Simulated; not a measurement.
# Hf4Ti: one candidate of a structure search, part 3 of 3

Where does this trial cell of Hf4Ti go when cell and atoms are let free?

DFT PBE, scalar-relativistic, plane waves, PAW.

## 4. Relaxation on the finer mesh

The end of the coarse run is made exact in the group found at a tolerance of 0.06 Å and reduced to its primitive cell.

input.yaml

```yaml
crystal:
  lattice:
    - [-3.1405430372, 3.1405430372, 3.1405430372]
    - [3.1405430372, -3.1405430372, 3.1405430372]
    - [3.1405430372, 3.1405430372, -3.1405430372]
  atoms:
    - { symbol: Hf, position: [0.0, 0.0, 0.5] }
    - { symbol: Hf, position: [0.5, 0.0, 0.0] }
    - { symbol: Hf, position: [0.5, 0.5, 0.5] }
    - { symbol: Hf, position: [0.0, 0.5, 0.0] }
    - { symbol: Ti, position: [0.0, 0.0, 0.0] }
basis:
  ecutwfc: 420
kpoints:
  mp_grid: { grid: [8, 8, 8] }
hamiltonian:
  xc: pbe
scf:
  occupations: { method: gaussian, width: 0.1 }
output:
  forces: true
  stress: true
  eigenvalues: true
  write_density: true
  write_potential: true
  elf: true
  volumetric_format: npy
relax:
  adjacent_minimum: "off"
  f_tol: 0.01
  max_steps: 80
  cell: { stress_tol: 0.05 }
```

Command:

```console
$ dft run input.yaml --threads 1 --pin off --max-ram 2048MiB --backend cpu --events-out ev --progress --plain --runs-dir out
```

The log of the run:

```text
Warning: RAYON_NUM_THREADS=1 ignored (pool sized by the plan → 1); use --threads N
Engine: dft, aarch64-unknown-linux-gnu
Pseudopotentials: kind: paw
Pseudopotential: Hf, paw, valence charge 26, recommended cutoff 420 eV (normal), Hf.paw
Pseudopotential: Ti, paw, valence charge 12, recommended cutoff 420 eV (normal), Ti.paw
Functional definition: PBE
  parameter kappa = 0.804
  parameter beta = 0.06672455060314922
  exchange = pbe_x(kappa = kappa, mu = beta*pi^2/3)
  correlation = pbe_c(beta = beta)
Crystal: 5 atoms, lattice volume = 123.901 Å³
Basis set: ecut = 420 eV, 2491 PW (Γ), exchange–correlation on 80×80×80 points (8 copies of the dense FFT grid, shifted against one another)
Bands: 70, of which v1, the nominal top of the filled ones, is band 58 counted from 1 (57 counted from 0)
Symmetry: 48 space group operations
Space group: Im-3m (ITA 229), of the structure as read, at distance tolerance 5.0e-5 Å
k-points: 29 of 512
Non-local potential: Hf, projectors of the file, l = 0: 3, l = 1: 2, l = 2: 2, l = 3: 3
Non-local potential: Ti, projectors of the file, l = 0: 3, l = 1: 2, l = 2: 3, l = 3: 1
PAW form: soft (Blöchl's): semilocal exchange-correlation on the pseudo side does not see the compensation charge
PAW one-centre angular grid: Hf, 590 points (default); XC on 64 Gauss nodes
PAW one-centre angular grid: Ti, 590 points (default); XC on 64 Gauss nodes
Initial density: superposition of atomic densities (neutral atoms: chi_scale 0, normalization atom), corrected by the library's trained network
Initial wavefunctions: pseudopotential atomic-orbital guess
Functional: x = pbe(κ = 0.804, μ = 0.2195149727645171), c = pbe(β = 0.06672455060314922)
SCF iter   1: F=—  HF=-65380.332217 eV  |F-HF|=—  |Δ(HF+E_count)|=         —  Δρ=1.32e-2  dr2=4.22e-1  ethr=1.77e-3  ⟨swp⟩=3.8  Hψ=5855  notcnv=0
preconditioner: auto → Kerker (q_TF=auto, 2.698 Å⁻¹)  [metal: Δε(μ)=0.004 eV  Ē_g=17.266 eV  σ=0.100 eV  W_gap=0.02  n_scr=42 (ndim 8)  ℏωp=34.3 eV  f_vac=0.000  D(μ)=8.19/eV (n_scr^D=78)]
SCF iter   2: F=—  HF=-65380.305819 eV  |F-HF|=—  |Δ(HF+E_count)|=   2.64e-2  Δρ=6.22e-3  dr2=9.36e-2  ethr=3.64e-4  ⟨swp⟩=1.5  Hψ=2385  notcnv=0  defer=20
SCF iter   3: F=—  HF=-65380.299975 eV  |F-HF|=—  |Δ(HF+E_count)|=   5.84e-3  Δρ=7.88e-4  dr2=7.16e-4  ethr=8.07e-5  ⟨swp⟩=2.0  Hψ=2107  notcnv=0  defer=20
SCF iter   4: F=—  HF=-65380.298974 eV  |F-HF|=—  |Δ(HF+E_count)|=   1.00e-3  Δρ=4.80e-4  dr2=2.23e-4  ethr=6.17e-7  ⟨swp⟩=2.1  Hψ=3652  notcnv=0  defer=20
SCF iter   5: F=—  HF=-65380.299059 eV  |F-HF|=—  |Δ(HF+E_count)|=   8.48e-5  Δρ=1.63e-4  dr2=3.60e-5  ethr=1.92e-7  ⟨swp⟩=2.0  Hψ=3601  notcnv=0  defer=20
SCF iter   6: F=—  HF=-65380.299047 eV  |F-HF|=—  |Δ(HF+E_count)|=   1.27e-5  Δρ=4.05e-5  dr2=4.21e-6  ethr=3.10e-8  ⟨swp⟩=2.0  Hψ=3481  notcnv=0  defer=26
SCF iter   7: F=—  HF=-65380.299046 eV  |F-HF|=—  |Δ(HF+E_count)|=   3.28e-7  Δρ=2.22e-5  dr2=9.23e-7  ethr=3.63e-9  ⟨swp⟩=2.0  Hψ=3028  notcnv=0  defer=26
SCF iter   8: F=-65380.299046 eV  HF=-65380.299046 eV  |F-HF|=3.82e-8  |Δ(HF+E_count)|=   1.48e-7  Δρ=5.62e-6  dr2=6.36e-8  ethr=8.62e-11  ⟨swp⟩=11.5  Hψ=14887  notcnv=0
SCF 1 converged in 8 iterations: F = -65380.299046 eV  dr2 = 6.36e-8
relax step   1: F+E_penalty+E_count = -65380.29904605 eV  Δ(F+E_penalty+E_count) = +0.000e0 eV  max|allowed force component| = 3.723e-29 eV/Å  Δτ_max = 0.0000 Å  P = +0.340 GPa  Ω = 123.901 Å³  (8 SCF iters, dr2 threshold 1.00e-7 eV, accepted)
Crystal: 5 atoms, lattice volume = 125.000 Å³
Initial density: handed on by an earlier stage of this run
Initial wavefunctions: those handed on with the density
iter 1 solved again at ethr=5.67e-6 eV; its pass at ethr=3.10e-3 eV (dr2=6.57e-3 eV) is discarded
SCF iter   1: F=—  HF=-65380.299467 eV  |F-HF|=—  |Δ(HF+E_count)|=         —  Δρ=1.33e-3  dr2=6.16e-3  ethr=5.67e-6  ⟨swp⟩=2.0  Hψ=8118  notcnv=0
preconditioner: auto → Kerker (q_TF=auto, 2.695 Å⁻¹)  [metal: Δε(μ)=0.037 eV  Ē_g=17.223 eV  σ=0.100 eV  W_gap=0.21  n_scr=42 (ndim 8)  ℏωp=34.2 eV  f_vac=0.000  D(μ)=8.33/eV (n_scr^D=86)]
SCF iter   2: F=—  HF=-65380.299082 eV  |F-HF|=—  |Δ(HF+E_count)|=   3.85e-4  Δρ=6.67e-4  dr2=1.74e-3  ethr=5.31e-6  ⟨swp⟩=1.2  Hψ=2044  notcnv=0
SCF iter   3: F=—  HF=-65380.298939 eV  |F-HF|=—  |Δ(HF+E_count)|=   1.43e-4  Δρ=1.28e-4  dr2=2.45e-5  ethr=1.50e-6  ⟨swp⟩=2.0  Hψ=2198  notcnv=0
SCF iter   4: F=—  HF=-65380.298927 eV  |F-HF|=—  |Δ(HF+E_count)|=   1.19e-5  Δρ=8.63e-5  dr2=1.35e-5  ethr=2.11e-8  ⟨swp⟩=2.0  Hψ=3725  notcnv=0
SCF iter   5: F=—  HF=-65380.298923 eV  |F-HF|=—  |Δ(HF+E_count)|=   4.04e-6  Δρ=2.89e-5  dr2=3.58e-6  ethr=1.17e-8  ⟨swp⟩=2.0  Hψ=3143  notcnv=0
SCF iter   6: F=—  HF=-65380.298923 eV  |F-HF|=—  |Δ(HF+E_count)|=   5.44e-7  Δρ=1.21e-5  dr2=4.74e-7  ethr=3.09e-9  ⟨swp⟩=2.1  Hψ=2441  notcnv=0
SCF iter   7: F=-65380.298922 eV  HF=-65380.298922 eV  |F-HF|=2.26e-10  |Δ(HF+E_count)|=   6.59e-8  Δρ=2.72e-6  dr2=1.41e-8  ethr=2.49e-10  ⟨swp⟩=7.8  Hψ=12827  notcnv=0
SCF 2 converged in 7 iterations: F = -65380.298922 eV  dr2 = 1.41e-8
relax step   2: F+E_penalty+E_count = -65380.29892245 eV  Δ(F+E_penalty+E_count) = +1.236e-4 eV  max|allowed force component| = 3.282e-29 eV/Å  Δτ_max = 0.0000 Å  P = -0.306 GPa  Ω = 125.000 Å³  energy of the carried Pulay correction = -2.253e-4 eV  (7 SCF iters, dr2 threshold 2.89e-7 eV, accepted)
Crystal: 5 atoms, lattice volume = 124.477 Å³
iter 1 solved again at ethr=1.23e-6 eV; its pass at ethr=3.10e-3 eV (dr2=1.42e-3 eV) is discarded
SCF iter   1: F=—  HF=-65380.299658 eV  |F-HF|=—  |Δ(HF+E_count)|=         —  Δρ=6.28e-4  dr2=1.37e-3  ethr=1.23e-6  ⟨swp⟩=2.0  Hψ=7957  notcnv=0
preconditioner: auto → Kerker (q_TF=auto, 2.696 Å⁻¹)  [metal: Δε(μ)=0.037 eV  Ē_g=17.217 eV  σ=0.100 eV  W_gap=0.21  n_scr=42 (ndim 8)  ℏωp=34.3 eV  f_vac=0.000  D(μ)=8.33/eV (n_scr^D=86)]
SCF iter   2: F=—  HF=-65380.299572 eV  |F-HF|=—  |Δ(HF+E_count)|=   8.64e-5  Δρ=3.17e-4  dr2=3.89e-4  ethr=1.18e-6  ⟨swp⟩=1.2  Hψ=2044  notcnv=0
SCF iter   3: F=—  HF=-65380.299540 eV  |F-HF|=—  |Δ(HF+E_count)|=   3.17e-5  Δρ=5.78e-5  dr2=4.96e-6  ethr=3.35e-7  ⟨swp⟩=2.0  Hψ=2198  notcnv=0
SCF iter   4: F=—  HF=-65380.299535 eV  |F-HF|=—  |Δ(HF+E_count)|=   4.75e-6  Δρ=3.97e-5  dr2=2.86e-6  ethr=4.28e-9  ⟨swp⟩=2.0  Hψ=3727  notcnv=0
SCF iter   5: F=—  HF=-65380.299534 eV  |F-HF|=—  |Δ(HF+E_count)|=   8.11e-7  Δρ=1.44e-5  dr2=7.11e-7  ethr=2.46e-9  ⟨swp⟩=2.0  Hψ=3142  notcnv=0
SCF iter   6: F=-65380.299534 eV  HF=-65380.299534 eV  |F-HF|=1.08e-7  |Δ(HF+E_count)|=   1.36e-7  Δρ=6.73e-6  dr2=1.47e-7  ethr=2.02e-10  ⟨swp⟩=8.5  Hψ=13501  notcnv=0
SCF 3 converged in 6 iterations: F = -65380.299534 eV  dr2 = 1.47e-7
relax step   3: F+E_penalty+E_count = -65380.29953421 eV  Δ(F+E_penalty+E_count) = -6.118e-4 eV  max|allowed force component| = 3.113e-29 eV/Å  Δτ_max = 0.0000 Å  P = -0.002 GPa  Ω = 124.477 Å³  energy of the carried Pulay correction = -1.183e-4 eV  (6 SCF iters, dr2 threshold 2.35e-7 eV, accepted)
Initial wavefunctions: pseudopotential atomic-orbital guess (no wavefunctions were taken with the density)
iter 1 solved again at ethr=5.72e-8 eV; its pass at ethr=3.10e-3 eV (dr2=6.64e-5 eV) is discarded
SCF iter   1: F=—  HF=-65380.299644 eV  |F-HF|=—  |Δ(HF+E_count)|=         —  Δρ=3.39e-5  dr2=1.65e-7  ethr=5.72e-8  ⟨swp⟩=3.6  Hψ=11721  notcnv=0
preconditioner: auto → Kerker (q_TF=auto, 2.696 Å⁻¹)  [metal: Δε(μ)=0.039 eV  Ē_g=17.219 eV  σ=0.100 eV  W_gap=0.22  n_scr=42 (ndim 8)  ℏωp=34.3 eV  f_vac=0.000  D(μ)=8.31/eV (n_scr^D=86)]
SCF iter   2: F=—  HF=-65380.299642 eV  |F-HF|=—  |Δ(HF+E_count)|=   1.53e-6  Δρ=1.75e-5  dr2=7.39e-8  ethr=1.42e-10  ⟨swp⟩=2.7  Hψ=3937  notcnv=0
SCF iter   3: F=—  HF=-65380.299644 eV  |F-HF|=—  |Δ(HF+E_count)|=   1.65e-6  Δρ=2.68e-6  dr2=1.12e-8  ethr=6.37e-11  ⟨swp⟩=2.0  Hψ=3135  notcnv=0
SCF iter   4: F=—  HF=-65380.299644 eV  |F-HF|=—  |Δ(HF+E_count)|=   4.63e-8  Δρ=3.03e-6  dr2=4.09e-9  ethr=9.70e-12  ⟨swp⟩=2.0  Hψ=3500  notcnv=0
SCF iter   5: F=—  HF=-65380.299644 eV  |F-HF|=—  |Δ(HF+E_count)|=   4.25e-8  Δρ=3.73e-7  dr2=3.98e-10  ethr=3.53e-12  ⟨swp⟩=2.0  Hψ=2289  notcnv=0
SCF iter   6: F=-65380.299644 eV  HF=-65380.299644 eV  |F-HF|=0.00e0  |Δ(HF+E_count)|=  5.82e-11  Δρ=1.14e-7  dr2=2.18e-11  ethr=1.00e-12  ⟨swp⟩=5.2  Hψ=10593  notcnv=0
SCF 4 converged in 6 iterations: F = -65380.299644 eV  dr2 = 2.18e-11
relax step   4: F+E_penalty+E_count = -65380.29964402 eV  Δ(F+E_penalty+E_count) = -1.098e-4 eV  max|allowed force component| = 3.418e-29 eV/Å  Δτ_max = 0.0000 Å  P = -0.002 GPa  Ω = 124.477 Å³  stress off target by 1.69e-3 GPa  SCF on the basis re-selected at this cell (its energy is not comparable with the rows above)  (6 SCF iters)
basis re-selected at this cell: Δ(F+E_penalty+E_count) = -1.098e-4 eV, ΔP = +0.000 GPa vs the last step (what re-selecting the basis moved, of the pressure what is left beyond the Pulay correction that the steps carried, after the strain that the cell walked since its last selection, with what the two solves' SCF thresholds leave and, on support functions, any second-order correction that the steps lacked; it is no measure of the basis error at this ecutwfc). This SCF's stress stands 1.69e-3 GPa from its target on what of the cell is left free (relax.cell.stress_tol is 5.00e-2 GPa) and its largest allowed force component is 3.42e-29 eV/Å (relax.f_tol is 1.00e-2 eV/Å): within both
SCF converged after 6 iterations
Free energy (F): -65380.299644 eV
Harris-Foulkes:  -65380.299644 eV  (|F-HF|=0.00e0)
Internal energy: -65380.258075 eV  (E = F + TS)
E sigma→0 (E₀):  -65380.278860 eV
Entropy (-TS):   -0.041569 eV (-8.314 meV/atom)
Fermi energy:    15.540408 eV
--- Per-component energies (eV) ---
  E_band       = -432.758541
  E_kinetic    = 1974.688502
  E_local      = -24279.273322  (includes V_loc(G=0)·N_el)
  E_nonlocal   = -4967.828695
  E_hartree    = 11255.072831
  E_xc         = -1296.366385
  E_vxc        = -1184.610598  (∫ρ·V_xc dr)
  E_paw        = -28760.008015  (= ΣΔE_a)
  E_vpaw       = 5514.120062  (= ΣTr[D̂ρ^β])
  E_aug_tail   = 0.000116  (compensation charges beyond the density's cutoff)
  E_ewald      = -19306.543107
  E_smearing   = -0.041569  (= −TS)
  E_closure    = -0.000000  (closes the sum)
  Σ components = -65380.299644   (vs F -65380.299644, Δ=0.00e0)
--- Forces (eV/Å), atoms counted from 1 ---
  atom   1  Hf     0.00000000     0.00000000    -0.00000000
  atom   2  Hf     0.00000000    -0.00000000    -0.00000000
  atom   3  Hf     0.00000000     0.00000000     0.00000000
  atom   4  Hf     0.00000000    -0.00000000     0.00000000
  atom   5  Ti    -0.00000000     0.00000000    -0.00000000
  max |Σ_I F_I| component: 8.15e-29 eV/Å
--- Stress (GPa, compression-positive) ---
       -0.001688      -0.000000      -0.000000
        0.000000      -0.001688       0.000000
       -0.000000       0.000000      -0.001688
  P = ⅓ Tr σ = -0.0017 GPa (-0.017 kbar)
--- Band table (eV; the first three rows and the last of 29) ---
  k-point 0: bands = ["-46.3927", "-46.3465", "-46.3465", "-46.3465", "-40.4367", "-16.9917", "-16.9917", "-16.9917", "-15.2657", "-15.2657", "-15.2657", "-15.1037", "-15.1037", "-15.1037", "-14.7908", "-14.7908", "-14.7862", "-14.7862", "-14.7862", "-14.7333", "3.6207", "3.6207", "3.6207", "3.6218", "3.6218", "3.6218", "3.6410", "3.6410", "3.6410", "3.6417", "3.6417", "3.6417", "3.6475", "3.6552", "3.6552", "3.6552", "3.6582", "3.6650", "3.6650", "3.6650", "3.6752", "3.6752", "3.6752", "3.6821", "3.6821", "3.6948", "3.6994", "3.6994", "9.2679", "12.6990", "12.6990", "13.2076", "13.2958", "13.2958", "13.2958", "14.1816", "14.1816", "16.5393", "16.5393", "16.5393", "18.2179", "18.2179", "18.2179", "18.6441", "18.6441", "18.6441", "18.7168", "18.7168", "18.7168", "19.1614"]
  k-point 1: bands = ["-46.3909", "-46.3482", "-46.3465", "-46.3465", "-40.4370", "-16.9907", "-16.9793", "-16.9695", "-15.2596", "-15.2587", "-15.2477", "-15.1126", "-15.1013", "-15.0957", "-14.8149", "-14.8090", "-14.8000", "-14.7979", "-14.7887", "-14.7458", "3.6212", "3.6213", "3.6224", "3.6224", "3.6226", "3.6236", "3.6411", "3.6414", "3.6414", "3.6419", "3.6426", "3.6426", "3.6468", "3.6543", "3.6546", "3.6561", "3.6572", "3.6639", "3.6643", "3.6658", "3.6734", "3.6737", "3.6759", "3.6809", "3.6809", "3.6928", "3.6966", "3.6982", "9.4362", "12.7999", "12.8150", "13.2084", "13.3804", "13.3822", "13.4259", "14.2608", "14.2733", "16.3897", "16.4388", "16.6633", "17.5543", "17.6369", "17.8701", "18.0965", "18.1979", "18.4764", "18.9032", "18.9835", "19.1673", "19.1712"]
  k-point 2: bands = ["-46.3857", "-46.3531", "-46.3466", "-46.3465", "-40.4376", "-16.9884", "-16.9487", "-16.9135", "-15.2477", "-15.2412", "-15.1964", "-15.1288", "-15.0930", "-15.0722", "-14.8892", "-14.8605", "-14.8381", "-14.8291", "-14.7967", "-14.7628", "3.6224", "3.6229", "3.6239", "3.6246", "3.6268", "3.6285", "3.6409", "3.6414", "3.6419", "3.6433", "3.6444", "3.6459", "3.6474", "3.6520", "3.6530", "3.6541", "3.6588", "3.6610", "3.6626", "3.6681", "3.6688", "3.6697", "3.6770", "3.6776", "3.6781", "3.6876", "3.6889", "3.6950", "9.9201", "12.9295", "13.1083", "13.1545", "13.6128", "13.7703", "13.7959", "14.4996", "14.5214", "16.0422", "16.1570", "16.6303", "16.7410", "17.1287", "17.1829", "17.5025", "17.6202", "17.9172", "18.9118", "18.9368", "19.1036", "19.3306"]
  k-point 28: bands = ["-46.3688", "-46.3688", "-46.3688", "-46.3246", "-40.4403", "-16.8230", "-16.8230", "-16.8230", "-15.3221", "-15.3221", "-15.2842", "-15.2068", "-15.2068", "-15.2068", "-14.8283", "-14.8283", "-14.8283", "-14.7953", "-14.7953", "-14.7953", "3.6103", "3.6118", "3.6257", "3.6257", "3.6307", "3.6307", "3.6355", "3.6355", "3.6355", "3.6360", "3.6400", "3.6400", "3.6400", "3.6529", "3.6529", "3.6529", "3.6583", "3.6583", "3.6583", "3.6703", "3.6703", "3.6703", "3.6881", "3.6881", "3.6881", "3.6954", "3.6954", "3.6954", "12.2694", "12.2694", "12.2694", "14.4328", "14.4328", "14.6163", "14.6163", "14.6163", "14.7165", "15.1020", "15.1020", "15.1020", "16.6077", "16.6077", "16.6077", "17.7660", "17.7660", "17.8387", "17.8387", "17.8387", "18.0827", "18.0827"]
--- Relaxed structure (3 steps of the walk, 3 accepted, 1 SCFs on fresh bases) ---
  F+E_penalty+E_count = -65380.29964402 eV   max|allowed force component| = 3.418e-29 eV/Å   (the final SCF, on the basis selected at the relaxed cell)
  cell:  # Å, volume = 124.4766 Å³
    - [-3.1453998924769184, 3.1453998924769184, 3.1453998924769184]
    - [3.1453998924769184, -3.1453998924769184, 3.1453998924769184]
    - [3.1453998924769184, 3.1453998924769184, -3.1453998924769184]
  atoms:
    - { symbol: Hf, position: [0.0, 0.0, 0.5] }
    - { symbol: Hf, position: [0.5, 0.0, 0.0] }
    - { symbol: Hf, position: [0.5, 0.5, 0.5] }
    - { symbol: Hf, position: [0.0, 0.5, 0.0] }
    - { symbol: Ti, position: [-1.237673848341927e-36, 1.8285632984771904e-36, 7.186493312606522e-37] }
```

It took 2.1 min on 1 thread of Arm Neoverse N1, shared host; peak memory 0.55 GiB.

Relaxation path:

```csv
step,E - E(step 1) (eV/cell),largest force component (eV/Å),pressure (GPa),volume (Å³)
1,0.0000,0.0000,0.34,123.90
2,0.0001,0.0000,-0.31,125.00
3,-0.0005,0.0000,0.00,124.48
4,-0.0006,0.0000,0.00,124.48
```

Step 1 is the start. Step 4 repeats the geometry before it on a plane-wave basis chosen anew for that cell, so its energy need not be comparable with the rows above.

Lengths and angles in the start's conventional setting:

|  | before | after | change |
| --- | --- | --- | --- |
| a (Å) | 6.281 | 6.291 | +0.2 % |
| b (Å) | 6.281 | 6.291 | +0.2 % |
| c (Å) | 6.281 | 6.291 | +0.2 % |
| volume (Å³/atom) | 24.78 | 24.90 | +0.5 % |
| shortest distance (Å) | 2.720 | 2.724 | +0.2 % |
| space group (0.01 Å) | Im-3m | Im-3m | same |

Forces and stress were held to the start's 48 operations: a distortion of lower symmetry was not tested.

Axes a, b and c in the maps are those of this run's conventional cell (a, b, c = 6.291, 6.291, 6.291 Å).

Density in a lattice plane of the grid's cell (edges 6.29 and 6.29 Å, at 0.250 of the third edge), which holds Hf.

Ten even steps from '0' (0.09 e/Å³) to '9' (35.59 e/Å³):
```
000000000000000000000000
000000000000000000000000
000001110000000001110000
000024642000000024642000
000037973000000037973000
000024642000000024642000
000001110000000001110000
000000000000000000000000
000000000000000000000000
000000000000000000000000
000000000000000000000000
000000000000000000000000
000001110000000001110000
000024642000000024642000
000037973000000037973000
000024642000000024642000
000001110000000001110000
000000000000000000000000
000000000000000000000000
000000000000000000000000
```
Columns run along the first of these edges and rows up along the second, over one cell in 24 and 20 even steps from the bottom left corner. Atoms in the plane (fractional): Hf at (0.25, 0.75), Hf at (0.75, 0.25), Hf at (0.25, 0.25), Hf at (0.75, 0.75).

ELF in the same plane.

Values, 12 rows by 12 columns:
```
0.49 0.32 0.22 0.31 0.17 0.20 0.43 0.20 0.17 0.31 0.22 0.32
0.49 0.22 0.61 0.82 0.64 0.17 0.36 0.17 0.64 0.82 0.61 0.22
0.41 0.31 0.82 0.78 0.82 0.31 0.41 0.31 0.82 0.78 0.82 0.31
0.36 0.17 0.64 0.82 0.61 0.22 0.49 0.22 0.61 0.82 0.64 0.17
0.43 0.20 0.17 0.31 0.22 0.32 0.49 0.32 0.22 0.31 0.17 0.20
0.52 0.43 0.36 0.41 0.49 0.49 0.43 0.49 0.49 0.41 0.36 0.43
0.43 0.20 0.17 0.31 0.22 0.32 0.49 0.32 0.22 0.31 0.17 0.20
0.36 0.17 0.64 0.82 0.61 0.22 0.49 0.22 0.61 0.82 0.64 0.17
0.41 0.31 0.82 0.78 0.82 0.31 0.41 0.31 0.82 0.78 0.82 0.31
0.49 0.22 0.61 0.82 0.64 0.17 0.36 0.17 0.64 0.82 0.61 0.22
0.49 0.32 0.22 0.31 0.17 0.20 0.43 0.20 0.17 0.31 0.22 0.32
0.43 0.49 0.49 0.41 0.36 0.43 0.52 0.43 0.36 0.41 0.49 0.49
```
Columns run along the first of these edges and rows up along the second, over one cell in 12 and 12 even steps from the bottom left corner. Atoms in the plane (fractional): Hf at (0.25, 0.75), Hf at (0.75, 0.25), Hf at (0.25, 0.25), Hf at (0.75, 0.75).

Both are smooth fields of the valence electrons: close to the nuclei they are not physical.

The highest ELF values outside the cores: 0.55 between the atoms, 1.7 Å from Ti.

## 5. Variant: dispersion d4, chi_scale 0.3

input.yaml

```yaml
crystal:
  lattice:
    - [-3.1453998925, 3.1453998925, 3.1453998925]
    - [3.1453998925, -3.1453998925, 3.1453998925]
    - [3.1453998925, 3.1453998925, -3.1453998925]
  atoms:
    - { symbol: Hf, position: [0.0, 0.0, 0.5] }
    - { symbol: Hf, position: [0.5, 0.0, 0.0] }
    - { symbol: Hf, position: [0.5, 0.5, 0.5] }
    - { symbol: Hf, position: [0.0, 0.5, 0.0] }
    - { symbol: Ti, position: [0.0, 0.0, 0.0] }
basis:
  ecutwfc: 420
kpoints:
  mp_grid: { grid: [8, 8, 8] }
hamiltonian:
  xc: pbe
  dispersion: d4
scf:
  occupations: { method: gaussian, width: 0.1 }
  initial_density: { chi_scale: 0.3 }
output:
  forces: true
  eigenvalues: true
  stress: true
```

Command:

```console
$ dft run input.yaml --threads 1 --pin off --max-ram 2048MiB --backend cpu --events-out ev --progress --plain --runs-dir out
```

The log of the run, shortened:

```text
Warning: RAYON_NUM_THREADS=1 ignored (pool sized by the plan → 1); use --threads N
[...]
[... 4 set-up lines as earlier in the session ...]
[...]
Crystal: 5 atoms, lattice volume = 124.477 Å³
[...]
  atom   2  Hf     0.00000000    -0.00000000    -0.00000000
  atom   3  Hf     0.00000000     0.00000000     0.00000000
  atom   4  Hf     0.00000000    -0.00000000     0.00000000
  atom   5  Ti    -0.00000000     0.00000000     0.00000000
[...]
--- Stress (GPa, compression-positive) ---
       -1.136159      -0.000000      -0.000000
        0.000000      -1.136159      -0.000000
       -0.000000       0.000000      -1.136159
  P = ⅓ Tr σ = -1.1362 GPa (-11.362 kbar)
--- Band table (eV; the first three rows and the last of 29) ---
[...]
```

Run time: 30 s. Hardware: 1 thread of Arm Neoverse N1, shared host; peak memory 0.51 GiB.

```
    run     ending                                     energy change  pressure (GPa)  gap (eV)  force (eV/Å)  cycles     time
 step 4  converged                                                 0             0.0      0.00          0.00       -  2.1 min
variant  converged  -176.6 meV/atom (offset of the dispersion model)            -1.1      0.00          0.00      10     30 s
```

Changing the dispersion term and start moves the energy by -176.6 meV/atom, and the pressure goes from 0.0 to -1.1 GPa. The dispersion term adds attraction between atoms and pulls the pressure down.

## 6. Outcome

What follows sums up all 3 parts. Changes of volume or cell count from the first structure of part 1.

| quantity | value |
| --- | --- |
| symmetry at the end (tolerance 0.05 Å) | space group Im-3m (No. 229) |
| conventional cell | a = 6.291 Å, b = 6.291 Å, c = 6.291 Å, α = 90.00°, β = 90.00°, γ = 90.00° |
| volume | 24.90 Å³/atom |
| energy over the elements | +0.97 eV/atom |
| gap on the mesh | none (metal) |

In words: The space group Im-3m (No. 229) is kept, and the volume per atom grows by 40.1 % from the first guess. With a positive formation energy it can't be a ground state. No finished test with a distortion of lower symmetry is shown, so the end may be a saddle point. The runs treat Hf without spin-orbit coupling.
